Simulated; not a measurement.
## Molecular dynamics of K2S2O7

input.yaml

```yaml
crystal:
  lattice:
    - [6.306303, -3.729222, 0.0]
    - [6.306303, 3.729222, 0.0]
    - [-0.399248, 0.0, 7.421805]
  atoms:
    - { symbol: K, position: [0.59007435, 0.05174287, 0.60841134] }
    - { symbol: K, position: [0.94482618, 0.34813547, 0.84842636] }
    - { symbol: K, position: [0.31990863, 0.9535302, 0.25364251] }
    - { symbol: K, position: [-0.05528448, 0.71053194, 0.13959617] }
    - { symbol: S, position: [0.15516402, 0.62131838, 0.58758347] }
    - { symbol: S, position: [0.32915472, 0.8138506, 0.82657602] }
    - { symbol: S, position: [0.73419912, 0.42571538, 0.33975713] }
    - { symbol: S, position: [0.56004016, 0.21573338, 0.15696925] }
    - { symbol: O, position: [-0.05207596, 0.73312823, 0.66783026] }
    - { symbol: O, position: [0.25728207, 1.00607759, 0.7392992] }
    - { symbol: O, position: [0.86516268, 0.38145624, 0.17711556] }
    - { symbol: O, position: [0.64664355, 0.04869084, 0.28183255] }
    - { symbol: O, position: [0.34327236, 0.64091729, 0.6788372] }
    - { symbol: O, position: [0.53038476, 0.41492875, 0.26498023] }
    - { symbol: O, position: [0.23813684, 0.39968058, 0.59442394] }
    - { symbol: O, position: [0.54918217, 0.71750672, 0.89992684] }
    - { symbol: O, position: [0.6258053, 0.62226026, 0.42939204] }
    - { symbol: O, position: [0.32797494, 0.26780818, 0.09913413] }
    - { symbol: O, position: [0.15622231, 0.67697569, 0.40105468] }
    - { symbol: O, position: [0.21040201, 0.80499227, -0.01357646] }
    - { symbol: O, position: [0.85016209, 0.24801239, 0.45898501] }
    - { symbol: O, position: [0.68528232, 0.20306219, 1.00198281] }
basis:
  ecutwfc: 420.0
kpoints:
  mp_grid: { grid: [2, 2, 2] }
hamiltonian:
  xc: pbesol
scf:
  occupations: { method: fermi_dirac, width: 0.05 }
  lower_state_search: "off"
md:
  timestep: 1
  n_steps: 300
  ensemble: nvt_langevin
  temperature: 1950.0
  initial_velocities: maxwell_boltzmann
  seed: 760497
  friction: 0.02
```

Command:

```bash
$ dft run input.yaml --threads 2 --pin off --max-ram 5120MiB --backend cpu --events-out ev --progress --plain --runs-dir out
```

It goes on from the last frame of an earlier run, with new velocities.

Output, in part (step lines):

```
md step     0: t =     0.00 fs  T =  1861.4 K  F+E_penalty+E_count = -17455.28851097 eV  E_kin = 5.293197 eV  (10 SCF iters)
md step     1: t =     1.00 fs  T =  1916.7 K  F+E_penalty+E_count = -17455.40660354 eV  E_kin = 5.450564 eV  (9 SCF iters)
md step     2: t =     2.00 fs  T =  2043.1 K  F+E_penalty+E_count = -17455.41972105 eV  E_kin = 5.810054 eV  (9 SCF iters)
md step     3: t =     3.00 fs  T =  2037.5 K  F+E_penalty+E_count = -17455.33322858 eV  E_kin = 5.794216 eV  (9 SCF iters)
md step     4: t =     4.00 fs  T =  2138.3 K  F+E_penalty+E_count = -17455.16094496 eV  E_kin = 6.080632 eV  (9 SCF iters)
md step     5: t =     5.00 fs  T =  2018.7 K  F+E_penalty+E_count = -17454.93151776 eV  E_kin = 5.740509 eV  (8 SCF iters)
md step     6: t =     6.00 fs  T =  1991.7 K  F+E_penalty+E_count = -17454.69168058 eV  E_kin = 5.663898 eV  (7 SCF iters)
md step     7: t =     7.00 fs  T =  1869.1 K  F+E_penalty+E_count = -17454.48651484 eV  E_kin = 5.315166 eV  (8 SCF iters)
[... lines left out ...]
md step   300: t =   300.00 fs  T =  1548.0 K  F+E_penalty+E_count = -17451.13250351 eV  E_kin = 4.402195 eV  (9 SCF iters)
```

The steps, from the saved trajectory:

| time (fs) | T (K) | potential energy less start (eV) |
| --- | --- | --- |
| 0 | 1861 | 0.000 |
| 10 | 2018 | 1.166 |
| 20 | 1836 | 1.902 |
| 30 | 1934 | 1.575 |
| 40 | 1497 | 3.297 |
| 50 | 2168 | 1.802 |
| 60 | 1681 | 2.803 |
| 70 | 2251 | 1.574 |
| 80 | 1441 | 3.080 |
| 90 | 2164 | 1.190 |
| 100 | 2293 | 1.252 |
| 110 | 1460 | 3.141 |
| 120 | 1568 | 2.175 |
| 130 | 2234 | 2.297 |
| 140 | 2127 | 3.629 |
| 150 | 2216 | 3.402 |
| 160 | 2008 | 4.056 |
| 170 | 1963 | 4.244 |
| 180 | 2213 | 2.708 |
| 190 | 1616 | 4.872 |
| 200 | 1687 | 3.498 |
| 210 | 1685 | 3.155 |
| 220 | 1933 | 1.592 |
| 230 | 1995 | 2.327 |
| 240 | 2034 | 2.923 |
| 250 | 1702 | 3.129 |
| 260 | 1683 | 2.836 |
| 270 | 1643 | 3.148 |
| 280 | 1693 | 3.701 |
| 290 | 2088 | 3.244 |
| 300 | 1548 | 4.156 |

The run went to its last step. A run of 0.3 ps of so small a system gives no equilibrium averages.

Mean squared displacements from the first frame to the last, about the centre of mass: K 0.72 Å², S 0.50 Å², O 1.19 Å².

Last frame:

```xyz
22
Lattice="6.3063 -3.7292 0.0000 6.3063 3.7292 0.0000 -0.3992 0.0000 7.4218" Properties=species:S:1:pos:R:3
K 3.356 -1.861 3.740
K 7.424 -2.737 5.906
K 8.803 2.703 0.536
K 4.332 2.586 -0.017
S 4.394 1.881 4.128
S 6.536 1.258 6.002
S 7.652 -2.304 2.220
S 5.404 -1.401 0.555
O 4.253 3.119 5.011
O 7.235 2.171 5.120
O 9.008 -1.868 1.601
O 4.928 -1.604 1.931
O 5.498 0.790 4.897
O 6.985 -1.740 0.499
O 3.161 1.069 4.350
O 7.286 0.095 6.444
O 7.037 -1.512 3.086
O 5.117 0.015 0.319
O 4.878 1.927 2.834
O 6.452 2.109 -0.159
O 7.052 -3.590 2.185
O 4.299 -2.032 6.883
```

Time of the run: 27 min on 2 threads of Arm Neoverse V2, with other jobs on the host, peak memory 0.88 GiB.
